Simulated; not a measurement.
# CO on a Ti(100) slab cut from the P6_3/mmc phase: a probe moved over the surface at fixed height, part 2 of 2

How does the energy of CO on a Ti(100) slab cut from the P6_3/mmc phase (12 atoms of substrate and one adsorbate in a 2 × 1 cell) change over two coordinates at once? A grid of runs gives the map.

DFT PBE+D3(BJ), scalar-relativistic, plane waves, PAW. Earlier steps stand in the parts before.

### Step 7. The run at (1/4, 0/4) of the map's two axes

input.yaml reads:

```yaml
crystal:
  lattice:
    - [5.7723543929, 0.0, 0.0]
    - [0.0, 4.5739693184, 0.0]
    - [0.0, 0.0, 24.9019456848]
  atoms:
    - { symbol: Ti, position: [0.0, 0.75, 0.1606300187] }
    - { symbol: Ti, position: [0.5, 0.75, 0.1606300187] }
    - { symbol: Ti, position: [0.25, 0.25, 0.1940879501] }
    - { symbol: Ti, position: [0.75, 0.25, 0.1940879501] }
    - { symbol: Ti, position: [0.25, 0.75, 0.2610038129] }
    - { symbol: Ti, position: [0.75, 0.75, 0.2610038129] }
    - { symbol: Ti, position: [0.0, 0.25, 0.2943786325] }
    - { symbol: Ti, position: [0.5, 0.25, 0.2943786325] }
    - { symbol: Ti, position: [0.0, 0.75, 0.358860035] }
    - { symbol: Ti, position: [0.5, 0.75, 0.358860035] }
    - { symbol: Ti, position: [0.25, 0.25, 0.3916138043] }
    - { symbol: Ti, position: [0.75, 0.25, 0.3916138043] }
    - { symbol: O, position: [0.375, 0.25, 0.5401965716] }
    - { symbol: C, position: [0.375, 0.25, 0.586377702] }
basis:
  ecutwfc: 420
kpoints:
  mp_grid: { grid: [5, 6, 1] }
hamiltonian:
  xc: pbe
  pseudopotentials: { kind: paw, paw: { folder: soft_1 } }
  dispersion: d3bj
scf:
  occupations: { method: gaussian, width: 0.1 }
output:
  forces: true
  eigenvalues: true
efield:
  axis: 3
  dipole_correction: true
  ramp_width: 0.04
```

Started as:

```sh
> dft run input.yaml --threads 4 --pin off --max-ram 12288MiB --backend cpu --events-out ev --progress --plain --runs-dir out
```

What it wrote, cut to the lines that bear on the results:

```text
Warning: RAYON_NUM_THREADS=4 ignored (pool sized by the plan → 4); use --threads N
[...]
Pseudopotentials: kind: paw
Pseudopotential: Ti, paw, valence charge 12, recommended cutoff 420 eV (normal), <dir>
Pseudopotential: O, paw, valence charge 6, recommended cutoff 420 eV (normal), <dir>
Pseudopotential: C, paw, valence charge 4, recommended cutoff 420 eV (normal), <dir>
Functional definition: PBE
[...]
Crystal: 14 atoms, lattice volume = 657.475 Å³
Basis set: ecut = 420 eV, 12907 PW (Γ), exchange–correlation on 80×64×360 points (8 copies of the dense FFT grid, shifted against one another)
Bands: 93, of which v1, the nominal top of the filled ones, is band 77 counted from 1 (76 counted from 0)
Symmetry: 2 space group operations
Space group: Pm (ITA 6), of the structure as read, at distance tolerance 8.7e-5 Å
k-points: 12 of 30 (time reversal used)
[...]
SCF converged after 19 iterations
Free energy (F): -30811.193884 eV
[...]
E sigma→0 (E₀):  -30811.142311 eV
Entropy (-TS):   -0.103146 eV (-7.368 meV/atom)
Fermi energy:    2.022980 eV
Dipole field:    D = -0.005531 V/Å  (p = -0.020098 e·Å, saw-weighted, corrected)
Work function:   Φ+ = 3.9288 eV   Φ− = 3.7911 eV
Levels:          The Fermi level and band energies are counted from a zero that moves with the ramp; work functions are not
[...]
--- Forces (eV/Å), atoms counted from 1 ---
  atom   1  Ti     0.00015336    -0.00000000     0.17403374
  atom   2  Ti    -0.00039498    -0.00000000     0.17517283
  atom   3  Ti     0.00036006    -0.00000000     0.11927908
  atom   4  Ti     0.00006357    -0.00000000     0.12061312
  atom   5  Ti    -0.00096124     0.00000000    -0.31417354
  atom   6  Ti     0.00051304     0.00000000    -0.31024005
  atom   7  Ti    -0.00168331     0.00000000    -0.02100313
  atom   8  Ti     0.00128892     0.00000000    -0.01167984
[...]
--- Band table (eV; the first three rows and the last of 12) ---
[...]
```

It took 36 s on 4 threads of AMD EPYC 7R13 (Zen 3), shared host; peak memory 1.7 GiB.

From the log: work function 3.93 eV (top face), 3.79 eV (bottom face); dipole along +c -0.020 e·Å per cell.

### Step 8. Point (1/4, 2/4) of the map's two axes

input.yaml, as its differences from that of step 7:

```diff
@@ -18,4 +18,4 @@
     - { symbol: Ti, position: [0.75, 0.25, 0.3916138043] }
-    - { symbol: O, position: [0.375, 0.25, 0.5401965716] }
-    - { symbol: C, position: [0.375, 0.25, 0.586377702] }
+    - { symbol: O, position: [0.375, 0.75, 0.5401965716] }
+    - { symbol: C, position: [0.375, 0.75, 0.586377702] }
 basis:
```

Started as:

```sh
> dft run input.yaml --threads 4 --pin off --max-ram 12288MiB --backend cpu --events-out ev --progress --plain --runs-dir out
```

What it wrote, cut to the lines that bear on the results:

```text
Warning: RAYON_NUM_THREADS=4 ignored (pool sized by the plan → 4); use --threads N
[...]
Pseudopotentials: kind: paw
Pseudopotential: Ti, paw, valence charge 12, recommended cutoff 420 eV (normal), <dir>
Pseudopotential: O, paw, valence charge 6, recommended cutoff 420 eV (normal), <dir>
Pseudopotential: C, paw, valence charge 4, recommended cutoff 420 eV (normal), <dir>
Functional definition: PBE
[...]
Crystal: 14 atoms, lattice volume = 657.475 Å³
Basis set: ecut = 420 eV, 12907 PW (Γ), exchange–correlation on 80×64×360 points (8 copies of the dense FFT grid, shifted against one another)
Bands: 93, of which v1, the nominal top of the filled ones, is band 77 counted from 1 (76 counted from 0)
Symmetry: 2 space group operations
Space group: Pm (ITA 6), of the structure as read, at distance tolerance 8.7e-5 Å
k-points: 12 of 30 (time reversal used)
[...]
SCF converged after 18 iterations
Free energy (F): -30811.170148 eV
[...]
E sigma→0 (E₀):  -30811.118589 eV
Entropy (-TS):   -0.103117 eV (-7.366 meV/atom)
Fermi energy:    1.979957 eV
Dipole field:    D = -0.010591 V/Å  (p = -0.038482 e·Å, saw-weighted, corrected)
Work function:   Φ+ = 4.0536 eV   Φ− = 3.7898 eV
Levels:          The Fermi level and band energies are counted from a zero that moves with the ramp; work functions are not
[...]
--- Forces (eV/Å), atoms counted from 1 ---
  atom   1  Ti     0.00049398    -0.00000000     0.17190631
  atom   2  Ti    -0.00051172    -0.00000000     0.17247684
  atom   3  Ti    -0.00023759    -0.00000000     0.11771285
  atom   4  Ti     0.00024424    -0.00000000     0.11835587
  atom   5  Ti    -0.00035960     0.00000000    -0.31202471
  atom   6  Ti     0.00022782     0.00000000    -0.30941597
  atom   7  Ti     0.00028796     0.00000000    -0.00242352
  atom   8  Ti    -0.00000936     0.00000000    -0.00142104
[...]
--- Band table (eV; the first three rows and the last of 12) ---
[...]
```

It took 34 s on 4 threads of AMD EPYC 7R13 (Zen 3), shared host; peak memory 1.7 GiB.

Read from this run: work function 4.05 eV (top face), 3.79 eV (bottom face); dipole along +c -0.038 e·Å per cell.

### Step 9. Grid point (2/4, 1/4) of the map's two axes

input.yaml, as its differences from that of step 8:

```diff
@@ -18,4 +18,4 @@
     - { symbol: Ti, position: [0.75, 0.25, 0.3916138043] }
-    - { symbol: O, position: [0.375, 0.75, 0.5401965716] }
-    - { symbol: C, position: [0.375, 0.75, 0.586377702] }
+    - { symbol: O, position: [0.5, 0.5, 0.5401965716] }
+    - { symbol: C, position: [0.5, 0.5, 0.586377702] }
 basis:
```

Started as:

```sh
> dft run input.yaml --threads 4 --pin off --max-ram 12288MiB --backend cpu --events-out ev --progress --plain --runs-dir out
```

What it wrote, cut to the lines that bear on the results:

```text
Warning: RAYON_NUM_THREADS=4 ignored (pool sized by the plan → 4); use --threads N
[...]
Pseudopotentials: kind: paw
Pseudopotential: Ti, paw, valence charge 12, recommended cutoff 420 eV (normal), <dir>
Pseudopotential: O, paw, valence charge 6, recommended cutoff 420 eV (normal), <dir>
Pseudopotential: C, paw, valence charge 4, recommended cutoff 420 eV (normal), <dir>
Functional definition: PBE
[...]
Crystal: 14 atoms, lattice volume = 657.475 Å³
Basis set: ecut = 420 eV, 12907 PW (Γ), exchange–correlation on 80×64×360 points (8 copies of the dense FFT grid, shifted against one another)
Bands: 93, of which v1, the nominal top of the filled ones, is band 77 counted from 1 (76 counted from 0)
Symmetry: 2 space group operations
Space group: Pm (ITA 6), of the structure as read, at distance tolerance 8.7e-5 Å
k-points: 12 of 30 (time reversal used)
[...]
SCF converged after 19 iterations
Free energy (F): -30811.179054 eV
[...]
E sigma→0 (E₀):  -30811.127449 eV
Entropy (-TS):   -0.103210 eV (-7.372 meV/atom)
Fermi energy:    2.002177 eV
Dipole field:    D = -0.008012 V/Å  (p = -0.029113 e·Å, saw-weighted, corrected)
Work function:   Φ+ = 3.9899 eV   Φ− = 3.7903 eV
Levels:          The Fermi level and band energies are counted from a zero that moves with the ramp; work functions are not
[...]
--- Forces (eV/Å), atoms counted from 1 ---
  atom   1  Ti     0.00000000     0.00038689     0.17269345
  atom   2  Ti     0.00000000     0.00068462     0.17385281
  atom   3  Ti    -0.00008057    -0.00015175     0.11875012
  atom   4  Ti     0.00008057    -0.00015175     0.11875012
  atom   5  Ti    -0.00051047     0.00207949    -0.31168181
  atom   6  Ti     0.00051047     0.00207949    -0.31168181
  atom   7  Ti     0.00000000     0.00063992    -0.01017475
  atom   8  Ti     0.00000000    -0.00514059    -0.00363620
[...]
--- Band table (eV; the first three rows and the last of 12) ---
[...]
```

Wall time 35 s (4 threads of AMD EPYC 7R13 (Zen 3), shared host); peak memory 1.7 GiB.

Read from this run: work function 3.99 eV (top face), 3.79 eV (bottom face); dipole along +c -0.029 e·Å per cell.

### Step 10. The run at (1/4, 1/4) of the map's two axes

input.yaml, as its differences from that of step 9:

```diff
@@ -18,4 +18,4 @@
     - { symbol: Ti, position: [0.75, 0.25, 0.3916138043] }
-    - { symbol: O, position: [0.5, 0.5, 0.5401965716] }
-    - { symbol: C, position: [0.5, 0.5, 0.586377702] }
+    - { symbol: O, position: [0.375, 0.5, 0.5401965716] }
+    - { symbol: C, position: [0.375, 0.5, 0.586377702] }
 basis:
```

Started as:

```sh
> dft run input.yaml --threads 4 --pin off --max-ram 12288MiB --backend cpu --events-out ev --progress --plain --runs-dir out
```

What it wrote, cut to the lines that bear on the results:

```text
[...]
SCF converged after 19 iterations
Free energy (F): -30811.181273 eV
[...]
E sigma→0 (E₀):  -30811.129698 eV
Entropy (-TS):   -0.103149 eV (-7.368 meV/atom)
Fermi energy:    2.001477 eV
Dipole field:    D = -0.008050 V/Å  (p = -0.029250 e·Å, saw-weighted, corrected)
Work function:   Φ+ = 3.9910 eV   Φ− = 3.7905 eV
Levels:          The Fermi level and band energies are counted from a zero that moves with the ramp; work functions are not
[...]
--- Forces (eV/Å), atoms counted from 1 ---
  atom   1  Ti     0.00038519     0.00042757     0.17283958
  atom   2  Ti    -0.00048225     0.00062975     0.17367094
  atom   3  Ti     0.00001402     0.00003492     0.11837390
  atom   4  Ti     0.00015066    -0.00028595     0.11937691
  atom   5  Ti    -0.00056608     0.00249022    -0.31293222
  atom   6  Ti     0.00023032     0.00184430    -0.30973422
  atom   7  Ti    -0.00046285    -0.00029741    -0.01056175
  atom   8  Ti     0.00049883    -0.00443105    -0.00589815
[...]
--- Band table (eV; the first three rows and the last of 16) ---
[...]
```

Wall time 48 s (4 threads of AMD EPYC 7R13 (Zen 3), shared host); peak memory 1.8 GiB.

This gives work function 3.99 eV (top face), 3.79 eV (bottom face); dipole along +c -0.029 e·Å per cell.

### Step 11. Energy over the grid

9 points were computed, 7 more follow by symmetry. Energies in meV, from the lowest computed point:

```
position of O13 along the second surface vector, from above Ti11 ↓, position of O13 along the first surface vector, from above Ti11 →   0/4   1/4   2/4   3/4
                                                                                                                                  3/4  14.6  16.8  19.0  16.8
                                                                                                                                  2/4  27.4  27.9  28.4  27.9
                                                                                                                                  1/4  14.6  16.8  19.0  16.8
                                                                                                                                  0/4   0.0   4.2   8.3   4.2
```

The dipole moment (e·Å) at each point:

```
position of O13 along the second surface vector, from above Ti11 ↓, position of O13 along the first surface vector, from above Ti11 →     0/4     1/4     2/4     3/4
                                                                                                                                  3/4  −0.029  −0.029  −0.029  −0.029
                                                                                                                                  2/4  −0.038  −0.038  −0.039  −0.038
                                                                                                                                  1/4  −0.029  −0.029  −0.029  −0.029
                                                                                                                                  0/4  −0.021  −0.020  −0.019  −0.020
```

On the same grid, work function of the top face (eV):

| position of O13 along the second surface vector, from above Ti11 ↓, position of O13 along the first surface vector, from above Ti11 → | 0/4 | 1/4 | 2/4 | 3/4 |
| --- | --- | --- | --- | --- |
| 3/4 | 3.993 | 3.991 | 3.990 | 3.991 |
| 2/4 | 4.053 | 4.054 | 4.054 | 4.054 |
| 1/4 | 3.993 | 3.991 | 3.990 | 3.991 |
| 0/4 | 3.933 | 3.929 | 3.925 | 3.929 |

### Step 12. Summary of results

What follows sums up all 2 parts.

| quantity | value |
| --- | --- |
| lowest point | the top site over a surface Ti atom, (0/4, 0/4) of the map's two axes |
| highest computed point | (2/4, 2/4) of the map's two axes, 28.4 meV above the lowest |
| dipole moment (e·Å) | −0.039 at (2/4, 2/4) of the map's two axes to −0.019 at (2/4, 0/4) of the map's two axes; −0.021 at the lowest point |
| work function of the top face (eV) | 3.925 at (2/4, 0/4) of the map's two axes to 4.054 at (2/4, 2/4) of the map's two axes; 3.933 at the lowest point |
| time for all points | 5.7 min on 4 threads, shared host |

The lowest computed point is at the top site over a surface Ti atom, (0/4, 0/4) of the map's two axes. The highest computed point, a fourfold hollow over a second-layer Ti atom, (2/4, 2/4) of the map's two axes, lies 28.4 meV above the lowest. The runs have no spin polarisation; a magnetic state may lie lower. The host is rigid and the atom is kept to this plane, so wells and barriers of the map are not those of diffusion. Spin polarisation is off in the runs that give these values; a magnetic solution could lie lower.
